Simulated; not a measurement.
# CH4Cl2SeSn: a spread of methods and bases, part 2 of 2

Gaussian basis; the settings change from run to run.

## 6. wB97X-V/ANO-RCC-VTZP

Options: charge -1, multiplicity 2, the search for lower states set to light.

Input file in.yaml:

```yaml
crystal:
  periodic: [false, false, false]
  atoms:
    - {symbol: C, position_ang: [-1.227195, -0.041726, 1.135368]}
    - {symbol: Se, position_ang: [0.230546, 1.266318, 1.041630]}
    - {symbol: Sn, position_ang: [1.312972, 0.270352, -0.965373]}
    - {symbol: Cl, position_ang: [1.783235, -1.964417, -0.530327]}
    - {symbol: Cl, position_ang: [-0.247585, 0.167390, -2.685448]}
    - {symbol: H, position_ang: [-1.829614, 0.004041, 0.231194]}
    - {symbol: H, position_ang: [-0.824514, -1.040127, 1.288865]}
    - {symbol: H, position_ang: [-1.826420, 0.252589, 1.995272]}
    - {symbol: H, position_ang: [2.716974, 1.039380, -1.528280]}
basis:
  gaussian: {orbitals: ANO-RCC-VTZP}
total_charge: -1
magnetization: {spin_polarized: true, initial_magnetization: 1}
hamiltonian: {xc: {name: wB97X-V}}
scf: {lower_state_search: light}
```

Command:

```bash
> dft run in.yaml --threads 2 --pin off --events-out ev --progress --plain --max-ram 32768MiB --backend cpu
```

The program printed, cut to the lines that bear on the results:

```text
Functional definition: wB97X-V
  name "wB97X-V"
  cite "Mardirossian & Head-Gordon, Phys. Chem. Chem. Phys. 16, 9904 (2014) doi:10.1039/C3CP54374A"
  cite "Becke, J. Chem. Phys. 107, 8554 (1997) doi:10.1063/1.475007"
  cite "Vydrov & Van Voorhis, J. Chem. Phys. 133, 244103 (2010) doi:10.1063/1.3521275"
[...]
      + integral(e_c_pw_opposite_spin*poly(b97_u_opposite, cos0, cos1)) + vv10(b, c)
2307 factors; their error is unknown
455 factors; integrals over basis functions are off by at most 5.5e-6 eV
[...]
mean field -260405.89662413 eV, -9569.7401914804 hartree, gradient 5.6e-5 eV, S^2 0.757197; 6 other end points of the search recorded, 0 dependent functions left out
reference -260405.89662533 eV, -9569.7401915244 hartree; 65, 64 occupied and 200, 201 virtual orbitals, 2307 factors
Total energy: -260405.89662533 eV, -9569.7401915244 hartree
Relativity: scalar
```

Wall time 2.2 min (2 threads of AMD EPYC 7R13, shared host); peak memory 2.9 GiB.

⟨S²⟩ 0.757.

## 7. B2GP-PLYP/def2-mTZVP

Set apart from the defaults: charge +1, multiplicity 2.

Changes to in.yaml since step 6:

```diff
@@ -13,6 +13,5 @@
 basis:
-  gaussian: {orbitals: ANO-RCC-VTZP}
-total_charge: -1
+  gaussian: {orbitals: def2-mTZVP}
+total_charge: 1
 magnetization: {spin_polarized: true, initial_magnetization: 1}
-hamiltonian: {xc: {name: wB97X-V}}
-scf: {lower_state_search: light}
+hamiltonian: {xc: {name: B2GP-PLYP}}
```

The command is unchanged.

The program printed, cut to the lines that bear on the results:

```text
Functional definition: B2GP-PLYP
  name "B2GP-PLYP"
  cite "Karton, Tarnopolsky, Lamère, Schatz & Martin, J. Phys. Chem. A 112, 12868 (2008) doi:10.1021/jp801805p"
  cite "Becke, Phys. Rev. A 38, 3098 (1988) doi:10.1103/PhysRevA.38.3098"
  cite "Lee, Yang & Parr, Phys. Rev. B 37, 785 (1988) doi:10.1103/PhysRevB.37.785"
[...]
1447 factors; integrals over basis functions are off by at most 1.0e-3 eV
[...]
mean field -97278.75616679 eV, -3574.9283512203 hartree, gradient 4.6e-6 eV, S^2 0.756798; 1 other end points of the search recorded, 0 dependent functions left out
24 core orbitals not correlated: weight in the atoms' cores, before any rotation towards them, 1.000 or more for the frozen orbitals, at most 0.000 for the correlated occupied ones
reference -97278.75630924 eV, -3574.9283564553 hartree; 26, 25 occupied and 97, 98 virtual orbitals, 1447 factors
second order -23.64815364 eV of doubles, -0.00000000 eV of singles
Total energy: -97287.26964455 eV, -3575.2412157575 hartree
```

It took 12 s on 2 threads of AMD EPYC 7R13, shared host; peak memory 0.73 GiB.

⟨S²⟩ 0.757.

## 8. SVWN5/def2-mTZVPP

Set apart from the defaults: atoms shaken by 0.08 Å.

Input file in.yaml:

```yaml
crystal:
  periodic: [false, false, false]
  atoms:
    - {symbol: C, position_ang: [-1.236031, -0.103533, 1.281707]}
    - {symbol: Se, position_ang: [0.228324, 1.114375, 1.133348]}
    - {symbol: Sn, position_ang: [1.274533, 0.189514, -0.968480]}
    - {symbol: Cl, position_ang: [1.882085, -2.088124, -0.406785]}
    - {symbol: Cl, position_ang: [-0.286163, 0.173881, -2.662430]}
    - {symbol: H, position_ang: [-1.943911, -0.033129, 0.173355]}
    - {symbol: H, position_ang: [-0.853557, -1.023399, 1.287619]}
    - {symbol: H, position_ang: [-1.892664, 0.292084, 2.021023]}
    - {symbol: H, position_ang: [2.629271, 0.952313, -1.537205]}
basis:
  gaussian: {orbitals: def2-mTZVPP}
hamiltonian: {xc: {name: SVWN5}}
output: {forces: true}
```

Same command.

The program printed, cut to the lines that bear on the results:

```text
Functional definition: SVWN5
  name "SVWN5"
  cite "Dirac, Proc. Camb. Phil. Soc. 26, 376 (1930) doi:10.1017/S0305004100016108"
  cite "Slater, Phys. Rev. 81, 385 (1951) doi:10.1103/PhysRev.81.385"
  cite "Vosko, Wilk & Nusair, Can. J. Phys. 58, 1200 (1980) doi:10.1139/p80-159"
[...]
1687 factors; their error is unknown
[...]
mean field -97138.99373605 eV, -3569.7921766251 hartree, gradient 2.4e-5 eV, S^2 0.000000; 0 other end points of the search recorded, 0 dependent functions left out
[...]
reference -97138.99378020 eV, -3569.7921782475 hartree; 50, 50 occupied and 115, 115 virtual orbitals, 1687 factors
Total energy: -97138.99378020 eV, -3569.7921782475 hartree
Atom 0 at    -1.236031    -0.103533     1.281707 Å, force    -3.084323     3.857338    -5.064760 eV/Å
Atom 1 at     0.228324     1.114375     1.133348 Å, force     0.769945     0.632961    -0.252094 eV/Å
Atom 2 at     1.274533     0.189514    -0.968480 Å, force    -0.219713    -0.898388     1.184579 eV/Å
Atom 3 at     1.882085    -2.088124    -0.406785 Å, force    -0.323527     0.828586    -0.341738 eV/Å
Atom 4 at    -0.286163     0.173881    -2.662430 Å, force    -0.286929    -0.149225    -0.228451 eV/Å
Atom 5 at    -1.943911    -0.033129     0.173355 Å, force     1.909974    -0.205202     3.025882 eV/Å
Atom 6 at    -0.853557    -1.023399     1.287619 Å, force     1.172864    -4.247808     0.780282 eV/Å
Atom 7 at    -1.892664     0.292084     2.021023 Å, force    -0.535152    -0.126831     1.121904 eV/Å
Atom 8 at     2.629271     0.952313    -1.537205 Å, force     0.596860     0.308568    -0.225605 eV/Å
Dipole moment:    -0.115790     0.324214     0.182194 e Å
```

It took 2 s on 2 threads of AMD EPYC 7R13, shared host; peak memory 0.28 GiB.

Largest force 7.074 eV/Å, dipole 1.87 D.

## 9. r2SCAN50/ANO-RCC-VTZP

This run has a grid of angular degree 23, a point charge of -1.00 e beside it.

Input file in.yaml:

```yaml
crystal:
  periodic: [false, false, false]
  atoms:
    - {symbol: C, position_ang: [-1.227195, -0.041726, 1.135368]}
    - {symbol: Se, position_ang: [0.230546, 1.266318, 1.041630]}
    - {symbol: Sn, position_ang: [1.312972, 0.270352, -0.965373]}
    - {symbol: Cl, position_ang: [1.783235, -1.964417, -0.530327]}
    - {symbol: Cl, position_ang: [-0.247585, 0.167390, -2.685448]}
    - {symbol: H, position_ang: [-1.829614, 0.004041, 0.231194]}
    - {symbol: H, position_ang: [-0.824514, -1.040127, 1.288865]}
    - {symbol: H, position_ang: [-1.826420, 0.252589, 1.995272]}
    - {symbol: H, position_ang: [2.716974, 1.039380, -1.528280]}
basis:
  gaussian: {orbitals: ANO-RCC-VTZP, final_grid: {core_spheres: 8, valence_spheres: 7, degree: 23}, point_charges: [{charge: -1.00, position_ang: [6.002, -0.245, 0.822]}]}
hamiltonian: {xc: {name: r2SCAN50}}
```

Launched as before.

The program printed, cut to the lines that bear on the results:

```text
Functional definition: r2SCAN50
  name "r2SCAN50"
  cite "Bursch, Neugebauer, Ehlert & Grimme, J. Chem. Phys. 156, 134105 (2022) doi:10.1063/5.0086040"
  cite "Furness, Kaplan, Ning, Perdew & Sun, J. Phys. Chem. Lett. 11, 8208 (2020) doi:10.1021/acs.jpclett.0c02405"
  cite "Furness, Kaplan, Ning, Perdew & Sun, J. Phys. Chem. Lett. 11, 9248 (2020) doi:10.1021/acs.jpclett.0c03077"
  parent r2scan
[...]
2712 factors; their error is unknown
[...]
mean field -260416.63708080 eV, -9570.1348959831 hartree, gradient 2.4e-5 eV, S^2 0.000000; 0 other end points of the search recorded, 0 dependent functions left out
reference -260416.63710064 eV, -9570.1348967120 hartree; 64, 64 occupied and 201, 201 virtual orbitals, 2712 factors
Total energy: -260416.63710064 eV, -9570.1348967120 hartree
Relativity: scalar
```

It took 18 s on 2 threads of AMD EPYC 7R13, shared host; peak memory 1.5 GiB.

## 10. B3LYP/x2c-TZVPPall

Changes to in.yaml since step 9:

```diff
@@ -13,3 +13,4 @@
 basis:
-  gaussian: {orbitals: ANO-RCC-VTZP, final_grid: {core_spheres: 8, valence_spheres: 7, degree: 23}, point_charges: [{charge: -1.00, position_ang: [6.002, -0.245, 0.822]}]}
-hamiltonian: {xc: {name: r2SCAN50}}
+  gaussian: {orbitals: x2c-TZVPPall}
+hamiltonian: {xc: {name: B3LYP}}
+output: {forces: true}
```

Command:

```bash
> dft run in.yaml --threads 2 --pin off --events-out ev --progress --plain --max-ram 32768MiB --backend cuda --devices 0, --max-vram 18GiB
```

The program printed, cut to the lines that bear on the results:

```text
Functional definition: B3LYP
  name "B3LYP"
  cite "Stephens, Devlin, Chabalowski & Frisch, J. Phys. Chem. 98, 11623 (1994) doi:10.1021/j100096a001"
  cite "Becke, Phys. Rev. A 38, 3098 (1988) doi:10.1103/PhysRevA.38.3098"
  cite "Lee, Yang & Parr, Phys. Rev. B 37, 785 (1988) doi:10.1103/PhysRevB.37.785"
  cite "Vosko, Wilk & Nusair, Can. J. Phys. 58, 1200 (1980) doi:10.1139/p80-159"
[...]
2062 factors; their error is unknown
[...]
mean field -260429.65034522 eV, -9570.6131246297 hartree, gradient 5.3e-5 eV, S^2 0.000000; 0 other end points of the search recorded, 0 dependent functions left out
[...]
reference -260429.65064668 eV, -9570.6131357081 hartree; 64, 64 occupied and 215, 215 virtual orbitals, 2062 factors
Total energy: -260429.65064668 eV, -9570.6131357081 hartree
Relativity: scalar
Atom 0 at    -1.227195    -0.041726     1.135368 Å, force    -0.315995    -0.249998     0.052671 eV/Å
Atom 1 at     0.230546     1.266318     1.041630 Å, force     0.114942     0.379575     0.265657 eV/Å
Atom 2 at     1.312972     0.270352    -0.965373 Å, force     0.228669     0.210304    -0.008241 eV/Å
Atom 3 at     1.783235    -1.964417    -0.530327 Å, force     0.124398    -0.418024     0.065334 eV/Å
Atom 4 at    -0.247585     0.167390    -2.685448 Å, force    -0.267730    -0.006892    -0.350157 eV/Å
Atom 5 at    -1.829614     0.004041     0.231194 Å, force     0.028113    -0.020214     0.081050 eV/Å
Atom 6 at    -0.824514    -1.040127     1.288865 Å, force    -0.056517     0.067447    -0.007692 eV/Å
Atom 7 at    -1.826420     0.252589     1.995272 Å, force     0.033147    -0.022717    -0.053773 eV/Å
Atom 8 at     2.716974     1.039380    -1.528280 Å, force     0.110972     0.060517    -0.044848 eV/Å
Dipole moment:    -0.042403     0.257975     0.297387 e Å
```

It took 3.5 s on 1 × H100 (card shared with other runs) with 2 threads of AMD EPYC 7R13, shared host; peak host memory 1.1 GiB.

Largest force 0.477 eV/Å, dipole 1.90 D.

## 11. The runs in one table

```tsv
level	charge	multiplicity	geometry	functions	energy (eV)	time
SVWN5/def2-SVPD	0	1	scaled	179	-97115.803	3.4 s
wB97/def2-TZVP	0	1	shaken	227	-97336.631	11 s
r2SCAN/def2-TZVP	0	1	scaled	227	-97325.553	6 s
wB97X/def2-mTZVP	0	1	scaled	147	-97332.114	12 s
wB97X-V/ANO-RCC-VTZP	-1	2	relaxed	265	-260405.897	2.2 min
B2GP-PLYP/def2-mTZVP	1	2	relaxed	147	-97287.270	12 s
SVWN5/def2-mTZVPP	0	1	shaken	165	-97138.994	2 s
r2SCAN50/ANO-RCC-VTZP	0	1	relaxed, point charge	265	-260416.637	18 s
B3LYP/x2c-TZVPPall	0	1	relaxed	279	-260429.651	3.5 s
```

## 12. Outcome

This closing draws on all 2 parts.

| quantity | value |
| --- | --- |
| runs | 9 |
| quickest | SVWN5/def2-mTZVPP, 2 s |
| slowest | wB97X-V/ANO-RCC-VTZP, 2.2 min |

What this shows: The runs differ in state or geometry as well as level, so their energies can't be set against each other. Run time spans a factor of 67, from SVWN5/def2-mTZVPP to wB97X-V/ANO-RCC-VTZP. The jobs differ in tasks and options as well as level. At the PBE0-D4/def2-TZVP geometry and in the same state, the sound runs without point charges leave forces up to 0.48 eV/Å (B3LYP/x2c-TZVPPall), against 11.2 eV/Å where the atoms were moved.
